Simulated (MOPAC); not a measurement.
**SeO2 (selenium dioxide): PM6-ORG**

Aim: the adiabatic ionisation energy of SeO2 (selenium dioxide) at PM6-ORG, from 2 runs. 

The results are computed with MOPAC 23.2.5.

**What was measured.**

NIST CCCBDB quotes, for the gas: dipole moment 2.62 D.

The results are compared with them further down.

**1. Starting point**

SeO2 has 3 atoms, charge 0, and is taken as a singlet. SMILES: `O=[Se]=O`. All atoms were displaced at random from a relaxed shape. The run starts from this shape.

Bond lengths: O1–Se2 1.585 Å, Se2–O3 1.576 Å. Angles: O1–Se2–O3 113.4°.

**2. A structure relaxation at PM6-ORG**

Contents of input.mop:

```
PM6-ORG MULLIK GRADIENTS SINGLET DISP CYCLES=300 GNORM=0.05 EF THREADS=1 AUX(PRECISION=6)
O2Se

O      0.453588 1    -1.267013 1     0.072569 1
Se    -0.508587 1    -0.054647 1    -0.267029 1
O      0.073673 1     1.344733 1     0.163954 1
```

Run with:

```bash
mopac input.mop
```

input.out:

```text
MOPAC v23.2.5
PM6-ORG CALCULATION RESULTS

 *  PM6-ORG    - The PM6-ORG Hamiltonian to be used
 *  SINGLET    - SPIN STATE DEFINED AS A SINGLET
 *  EF         - USE EF ROUTINE FOR MINIMUM SEARCH
 *  THREADS=1  - MULTI-THREADING NOT USED
 *  CYCLES=    - DO A MAXIMUM OF 300 STEPS
 *  GNORM      - EXIT WHEN GRADIENT NORM DROPS BELOW 0.050
 *  AUX        - OUTPUT AUXILIARY INFORMATION
 *  GRADIENTS  - ALL GRADIENTS TO BE PRINTED
 *  DISP       - PRINT DISPERSION AND HYDROGEN BOND ENERGIES
 *  MULLIK     - THE MULLIKEN ANALYSIS TO BE PERFORMED
PM6-ORG MULLIK GRADIENTS SINGLET DISP CYCLES=300 GNORM=0.05 EF THREADS=1 AUX(PRECISION=6)
 O2Se

   ATOM   CHEMICAL          X               Y               Z
  NUMBER   SYMBOL      (ANGSTROMS)     (ANGSTROMS)     (ANGSTROMS)

     1       O          0.45358800  *  -1.26701300  *   0.07256900  *
     2      Se         -0.50858700  *  -0.05464700  *  -0.26702900  *
     3       O          0.07367300  *   1.34473300  *   0.16395400  *

          CARTESIAN COORDINATES

    NO.       ATOM           X           Y           Z

     1         O          0.4536     -1.2670      0.0726
     2        Se         -0.5086     -0.0546     -0.2670
     3         O          0.0737      1.3447      0.1640

           Empirical Formula: O2 Se  =     3 atoms

      MOLECULAR POINT GROUP   :   C2v

 SINGLET STATE CALCULATION

      RHF CALCULATION, NO. OF DOUBLY OCCUPIED LEVELS = 9

          Geometry optimization using EF

          DIAGONAL MATRIX USED AS START HESSIAN

 CYCLE:     1 TIME:   0.008 TIME LEFT:  2.00D  GRAD.:    21.343 HEAT: -16.92842
 CYCLE:     2 TIME:   0.000 TIME LEFT:  2.00D  GRAD.:    18.304 HEAT: -16.99271
 CYCLE:     3 TIME:   0.000 TIME LEFT:  2.00D  GRAD.:     5.788 HEAT: -17.13135
 CYCLE:     4 TIME:   0.008 TIME LEFT:  2.00D  GRAD.:     4.791 HEAT: -17.15195
 CYCLE:     5 TIME:   0.000 TIME LEFT:  2.00D  GRAD.:     1.340 HEAT: -17.16625
 CYCLE:     6 TIME:   0.000 TIME LEFT:  2.00D  GRAD.:     0.406 HEAT: -17.16951
 CYCLE:     7 TIME:   0.000 TIME LEFT:  2.00D  GRAD.:     0.334 HEAT: -17.16967
 CYCLE:     8 TIME:   0.000 TIME LEFT:  2.00D  GRAD.:     0.166 HEAT: -17.16980
 CYCLE:     9 TIME:   0.008 TIME LEFT:  2.00D  GRAD.:     0.037 HEAT: -17.16980

     GRADIENT =  0.03661 IS LESS THAN CUTOFF =  0.05000

 -------------------------------------------------------------------------------
 PM6-ORG MULLIK GRADIENTS SINGLET DISP CYCLES=300 GNORM=0.05 EF THREADS=1 AUX(PRECISION=6)
 O2Se

     GEOMETRY OPTIMISED USING EIGENVECTOR FOLLOWING (EF).
     SCF FIELD WAS ACHIEVED

                              PM6-ORG CALCULATION

          FINAL HEAT OF FORMATION =        -17.16981 KCAL/MOL =     -71.83848 KJ/MOL

          TOTAL ENERGY            =     -17305.34077 KCAL/MOL = ELECTRONIC ENERGY + CORE-CORE REPULSION
          ENERGY OF ATOMS         =      17288.74729 KCAL/MOL
                              SUM =        -16.59347 KCAL/MOL
          DISPERSION ENERGY       =         -0.57634 KCAL/MOL
                              SUM =        -17.16981 KCAL/MOL = FINAL HEAT OF FORMATION

          TOTAL ENERGY            =       -750.43060 EV
          ELECTRONIC ENERGY       =      -1378.71551 EV
          CORE-CORE REPULSION     =        628.28490 EV
          COSMO AREA              =         79.92 SQUARE ANGSTROMS
          COSMO VOLUME            =         62.80 CUBIC ANGSTROMS

          GRADIENT NORM           =          0.03661          =       0.02114 PER ATOM
          IONIZATION POTENTIAL    =          9.061984 EV
          HOMO LUMO ENERGIES (EV) =         -9.062 -1.571
          NO. OF FILLED LEVELS    =          9
          MOLECULAR WEIGHT        =        110.9588         POINT GROUP:  C2v

          MOLECULAR DIMENSIONS (Angstroms)

            Atom       Atom       Distance
            O     3    O     1     2.63476
           Se     2    O     3     0.90255
            O     3   Se     2     0.00000

          SCF CALCULATIONS        =         10

          WALL-CLOCK TIME         =      0.023 SECONDS
          COMPUTATION TIME        =      0.022 SECONDS

       FINAL  POINT  AND  DERIVATIVES

   PARAMETER     ATOM    TYPE            VALUE        GRADIENT
      1          1  O    CARTESIAN X     0.467676     -0.015758  KCAL/ANGSTROM
      2          1  O    CARTESIAN Y    -1.259884     -0.013723  KCAL/ANGSTROM
      3          1  O    CARTESIAN Z     0.080171     -0.001736  KCAL/ANGSTROM
      4          2 Se    CARTESIAN X    -0.522825      0.008829  KCAL/ANGSTROM
      5          2 Se    CARTESIAN Y    -0.058519      0.025242  KCAL/ANGSTROM
      6          2 Se    CARTESIAN Z    -0.274360      0.002169  KCAL/ANGSTROM
      7          3  O    CARTESIAN X     0.091216      0.006930  KCAL/ANGSTROM
      8          3  O    CARTESIAN Y     1.346207     -0.011519  KCAL/ANGSTROM
      9          3  O    CARTESIAN Z     0.172638     -0.000434  KCAL/ANGSTROM

   ATOM   CHEMICAL          X               Y               Z
  NUMBER   SYMBOL      (ANGSTROMS)     (ANGSTROMS)     (ANGSTROMS)

     1       O          0.46767577  *  -1.25988445  *   0.08017117  *
     2      Se         -0.52282539  *  -0.05851922  *  -0.27436018  *
     3       O          0.09121621  *   1.34620669  *   0.17263824  *

                             CARTESIAN COORDINATES

   1    O        0.467675768    -1.259884447     0.080171166
   2   Se       -0.522825390    -0.058519218    -0.274360176
   3    O        0.091216210     1.346206687     0.172638243

           Empirical Formula: O2 Se  =     3 atoms

      MOLECULAR POINT GROUP   :   C2v

                  EIGENVALUES
 -41.10395 -36.92153 -24.22117 -12.98722 -12.70854 -12.68929 -10.32140 -10.16493
  -9.06198  -1.57059   0.39946   0.91907

              NET ATOMIC CHARGES AND DIPOLE CONTRIBUTIONS

  ATOM NO.   TYPE          CHARGE      No. of ELECS.   s-Pop       p-Pop
    1          O          -0.752556        6.7526     1.93982     4.81273
    2         Se           1.504861        4.4951     1.90003     2.59511
    3          O          -0.752305        6.7523     1.93982     4.81248
 DIPOLE           X         Y         Z       TOTAL
 POINT-CHG.    -5.799    -0.733    -2.897     6.524
 HYBRID         1.619     0.205     0.809     1.821
 SUM           -4.180    -0.528    -2.088     4.703

          ATOMIC ORBITAL ELECTRON POPULATIONS

     Atom    s        px        py        pz
    1  O   1.93982   1.69484   1.49807   1.61983
    2 Se   1.90003   1.00737   0.68807   0.89966
    3  O   1.93982   1.79827   1.40718   1.60704

           MULLIKEN POPULATION ANALYSIS

        MULLIKEN POPULATIONS AND CHARGES

      NO.  ATOM   POPULATION      CHARGE
        1    O     6.768116     -0.768116
        2   Se     4.463578      1.536422
        3    O     6.768305     -0.768305

          Chemical-Potential Equalization

          Energy                    =                  NaN   kcal/mol
          Pot(1)                    =                  NaN   eV
          Dipole correction(1)      =                  NaN   au

 *                    *
 * JOB ENDED NORMALLY *
 *                    *

 TOTAL JOB TIME:             0.02 SECONDS

 == MOPAC DONE ==
```

It took 0.06 s on 1 thread of Arm Neoverse N1, shared host.

The path in brief:

```csv
step,energy from the first frame kept (eV),largest force (eV/Å)
0,0.0000,0.6661
1,-0.0028,0.6163
2,-0.0088,0.1750
3,-0.0097,0.1639
4,-0.0103,0.0469
5,-0.0105,0.0137
6,-0.0105,0.0117
7,-0.0105,0.0058
8,-0.0105,0.0012
```

After the run. Bond lengths: O1–Se2 1.597 Å, Se2–O3 1.597 Å. Angles: O1–Se2–O3 111.2°.

**3. The doublet cation: a structure relaxation at PM6-ORG**

Contents of job.mop:

```
PM6-ORG GNORM=0.05 CYCLES=300 UHF DISP DOUBLET CHARGE=1 AUX(PRECISION=9) THREADS=1
O2Se

O      0.467676 +1    -1.259884 +1     0.080171 +1
Se    -0.522825 +1    -0.058519 +1    -0.274360 +1
O      0.091216 +1     1.346207 +1     0.172638 +1
```

Run with:

```bash
mopac job.mop
```

job.out:

```text
MOPAC v23.2.5
PM6-ORG CALCULATION RESULTS

 *  PM6-ORG    - The PM6-ORG Hamiltonian to be used
 *  DOUBLET    - SPIN STATE DEFINED AS A DOUBLET
 *  UHF        - UNRESTRICTED HARTREE-FOCK CALCULATION
 *
 *
 *
 *                 CHARGE ON SYSTEM = +1
 *
 *
 *
 *  THREADS=1  - MULTI-THREADING NOT USED
 *  CYCLES=    - DO A MAXIMUM OF 300 STEPS
 *  GNORM      - EXIT WHEN GRADIENT NORM DROPS BELOW 0.050
 *  AUX        - OUTPUT AUXILIARY INFORMATION
 *  DISP       - PRINT DISPERSION AND HYDROGEN BOND ENERGIES
PM6-ORG GNORM=0.05 CYCLES=300 UHF DISP DOUBLET CHARGE=1 AUX(PRECISION=9) THREADS=1
 O2Se

   ATOM   CHEMICAL          X               Y               Z
  NUMBER   SYMBOL      (ANGSTROMS)     (ANGSTROMS)     (ANGSTROMS)

     1       O          0.46767600  *  -1.25988400  *   0.08017100  *
     2      Se         -0.52282500  *  -0.05851900  *  -0.27436000  *
     3       O          0.09121600  *   1.34620700  *   0.17263800  *

          CARTESIAN COORDINATES

    NO.       ATOM           X           Y           Z

     1         O          0.4677     -1.2599      0.0802
     2        Se         -0.5228     -0.0585     -0.2744
     3         O          0.0912      1.3462      0.1726

           Empirical Formula: O2 Se  =     3 atoms

      MOLECULAR POINT GROUP   :   C2v

 DOUBLET STATE CALCULATION

          UHF CALCULATION, NO. OF ALPHA ELECTRONS =    9
                           NO. OF BETA  ELECTRONS =    8

          Geometry optimization using EF

          DIAGONAL MATRIX USED AS START HESSIAN

 CYCLE:     1 TIME:   0.008 TIME LEFT:  2.00D  GRAD.:    67.312 HEAT:  180.1905
 CYCLE:     2 TIME:   0.000 TIME LEFT:  2.00D  GRAD.:    40.370 HEAT:  178.4969
 CYCLE:     3 TIME:   0.000 TIME LEFT:  2.00D  GRAD.:    24.020 HEAT:  177.3991
 CYCLE:     4 TIME:   0.000 TIME LEFT:  2.00D  GRAD.:    27.902 HEAT:  176.7622
 CYCLE:     5 TIME:   0.008 TIME LEFT:  2.00D  GRAD.:    13.742 HEAT:  176.3029
 CYCLE:     6 TIME:   0.000 TIME LEFT:  2.00D  GRAD.:     2.498 HEAT:  176.1678
 CYCLE:     7 TIME:   0.000 TIME LEFT:  2.00D  GRAD.:     0.189 HEAT:  176.1521
 CYCLE:     8 TIME:   0.000 TIME LEFT:  2.00D  GRAD.:     0.164 HEAT:  176.1518
 CYCLE:     9 TIME:   0.000 TIME LEFT:  2.00D  GRAD.:     0.217 HEAT:  176.1517
 CYCLE:    10 TIME:   0.000 TIME LEFT:  2.00D  GRAD.:     0.809 HEAT:  176.1518
 CYCLE:    11 TIME:   0.000 TIME LEFT:  2.00D  GRAD.:     0.140 HEAT:  176.1516
 CYCLE:    12 TIME:   0.008 TIME LEFT:  2.00D  GRAD.:     0.068 HEAT:  176.1516
 CYCLE:    13 TIME:   0.000 TIME LEFT:  2.00D  GRAD.:     0.030 HEAT:  176.1516

     GRADIENT =  0.02953 IS LESS THAN CUTOFF =  0.05000

 -------------------------------------------------------------------------------
 PM6-ORG GNORM=0.05 CYCLES=300 UHF DISP DOUBLET CHARGE=1 AUX(PRECISION=9) THREADS=1
 O2Se

     GEOMETRY OPTIMISED USING EIGENVECTOR FOLLOWING (EF).
     SCF FIELD WAS ACHIEVED

                              PM6-ORG CALCULATION

          FINAL HEAT OF FORMATION =        176.15159 KCAL/MOL =     737.01827 KJ/MOL

          TOTAL ENERGY            =     -17112.19977 KCAL/MOL = ELECTRONIC ENERGY + CORE-CORE REPULSION
          ENERGY OF ATOMS         =      17288.74729 KCAL/MOL
                              SUM =        176.54752 KCAL/MOL
          DISPERSION ENERGY       =         -0.39593 KCAL/MOL
                              SUM =        176.15159 KCAL/MOL = FINAL HEAT OF FORMATION

          TOTAL ENERGY            =       -742.05521 EV
          ELECTRONIC ENERGY       =      -1374.02937 EV
          CORE-CORE REPULSION     =        631.97416 EV
          COSMO AREA              =         78.04 SQUARE ANGSTROMS
          COSMO VOLUME            =         61.01 CUBIC ANGSTROMS

          GRADIENT NORM           =          0.02953          =       0.01705 PER ATOM
          IONIZATION POTENTIAL    =         15.817269 EV
          ALPHA SOMO LUMO (EV)    =        -15.817 -7.358
          BETA  SOMO LUMO (EV)    =        -16.704 -7.707
          NO. OF ALPHA ELECTRONS  =          9
          NO. OF BETA  ELECTRONS  =          8
          MOLECULAR WEIGHT        =        110.9588         POINT GROUP:  C2v

          MOLECULAR DIMENSIONS (Angstroms)

            Atom       Atom       Distance
            O     3    O     1     2.73492
           Se     2    O     1     0.68656
           Se     2    O     3     0.00000

          SCF CALCULATIONS        =         14

          WALL-CLOCK TIME         =      0.031 SECONDS
          COMPUTATION TIME        =      0.029 SECONDS

   ATOM   CHEMICAL          X               Y               Z
  NUMBER   SYMBOL      (ANGSTROMS)     (ANGSTROMS)     (ANGSTROMS)

     1       O          0.37391636  *  -1.32216561  *   0.02800712  *
     2      Se         -0.43186106  *  -0.04702625  *  -0.22892391  *
     3       O         -0.01710327  *   1.38295714  *   0.12386435  *

                             CARTESIAN COORDINATES

   1    O        0.373916361    -1.322165608     0.028007123
   2   Se       -0.431861059    -0.047026246    -0.228923910
   3    O       -0.017103272     1.382957136     0.123864346

           Empirical Formula: O2 Se  =     3 atoms

      MOLECULAR POINT GROUP   :   C2v

          ALPHA EIGENVALUES
 -48.67883 -46.11258 -29.27026 -19.92581 -19.73541 -19.61509 -17.08488 -17.06687
 -15.81727  -7.35812  -6.09234  -5.12470

           BETA EIGENVALUES
 -46.04473 -42.77421 -27.61561 -19.34974 -18.75953 -17.45239 -16.76035 -16.70419
  -7.70718  -6.85007  -5.46962  -2.89006

              NET ATOMIC CHARGES AND DIPOLE CONTRIBUTIONS

  ATOM NO.   TYPE          CHARGE      No. of ELECS.   s-Pop       p-Pop
    1          O          -0.545134        6.5451     1.92254     4.62260
    2         Se           2.090057        3.9099     1.80991     2.10003
    3          O          -0.544923        6.5449     1.92254     4.62239
 DIPOLE           X         Y         Z       TOTAL
 POINT-CHG.    -4.041    -0.511    -2.018     4.546
 HYBRID         1.082     0.137     0.541     1.218
 SUM           -2.958    -0.374    -1.478     3.328

          ATOMIC ORBITAL ELECTRON POPULATIONS

     Atom    s        px        py        pz
    1  O   1.92254   1.49151   1.49500   1.63608
    2 Se   1.80991   0.74906   0.64619   0.70478
    3  O   1.92254   1.60418   1.39599   1.62222

                    (SZ)    =    0.500000
                    (S**2)  =    0.795538

          ATOMIC ORBITAL SPIN POPULATIONS

    Atom   Total    s     px     py     pz
         Atomic
    1  O  0.4479 -0.001  0.349  0.038  0.062
    2 Se  0.1042  0.098  0.108 -0.136  0.034
    3  O  0.4479 -0.001  0.235  0.138  0.076

 *                    *
 * JOB ENDED NORMALLY *
 *                    *

 TOTAL JOB TIME:             0.03 SECONDS

 == MOPAC DONE ==
```

Wall time 0.06 s (1 thread of Arm Neoverse N1, shared host).

Step by step:

```
step  energy from the first frame kept (eV)  largest force (eV/Å)
   0                                 0.0000                2.1902
   1                                -0.0734                1.4174
   2                                -0.1210                0.6815
   3                                -0.1487                0.8579
   4                                -0.1686                0.4075
   5                                -0.1744                0.0870
   6                                -0.1751                0.0058
   7                                -0.1751                0.0053
   8                                -0.1751                0.0072
   9                                -0.1751                0.0248
  10                                -0.1751                0.0049
  11                                -0.1751                0.0020
  12                                -0.1751                0.0009
```

After the run. Bond lengths: O1–Se2 1.530 Å, Se2–O3 1.530 Å. Angles: O1–Se2–O3 126.7°.

**4. Summary of results**

At PM6-ORG:

| quantity | value |
| --- | --- |
| run 1, PM6-ORG: total energy at the end | -27.57782 Eh |
| run 1, PM6-ORG: dipole moment | 4.70 D |
| run 1, PM6-ORG: HOMO energy | -9.06 eV |
| run 1, PM6-ORG: LUMO energy | -1.57 eV |
| run 1, PM6-ORG: HOMO–LUMO gap | 7.49 eV |
| run 1, PM6-ORG: dispersion energy | -2.41 kJ/mol |
| run 1, PM6-ORG: heat of formation | -17.2 kcal/mol |
| doublet cation: total energy at the end | -27.27003 Eh |
| doublet cation: HOMO energy (over α and β) | -15.82 eV |
| doublet cation: LUMO energy (over α and β) | -7.71 eV |
| doublet cation: dispersion energy | -1.66 kJ/mol |
| doublet cation: heat of formation | 176.2 kcal/mol |
| doublet cation: ⟨S²⟩ | 0.796 |
| adiabatic ionisation energy (to the doublet cation, no zero-point term) | 8.383 eV |

What this shows: The adiabatic ionisation energy (to the doublet cation, no zero-point term) is 8.38 eV (809 kJ/mol). The optimisation (run 1, PM6-ORG) took 8 steps and changed the energy by -0.010 eV. Mulliken charges (run 1, PM6-ORG) run from -0.77 on O3 to +1.54 on Se2. Experiment gives 2.62 D for the dipole moment (NIST CCCBDB), so the computed value is 2.08 D (79 %) too high. The optimisation (doublet cation) took 12 steps and changed the energy by -0.175 eV.
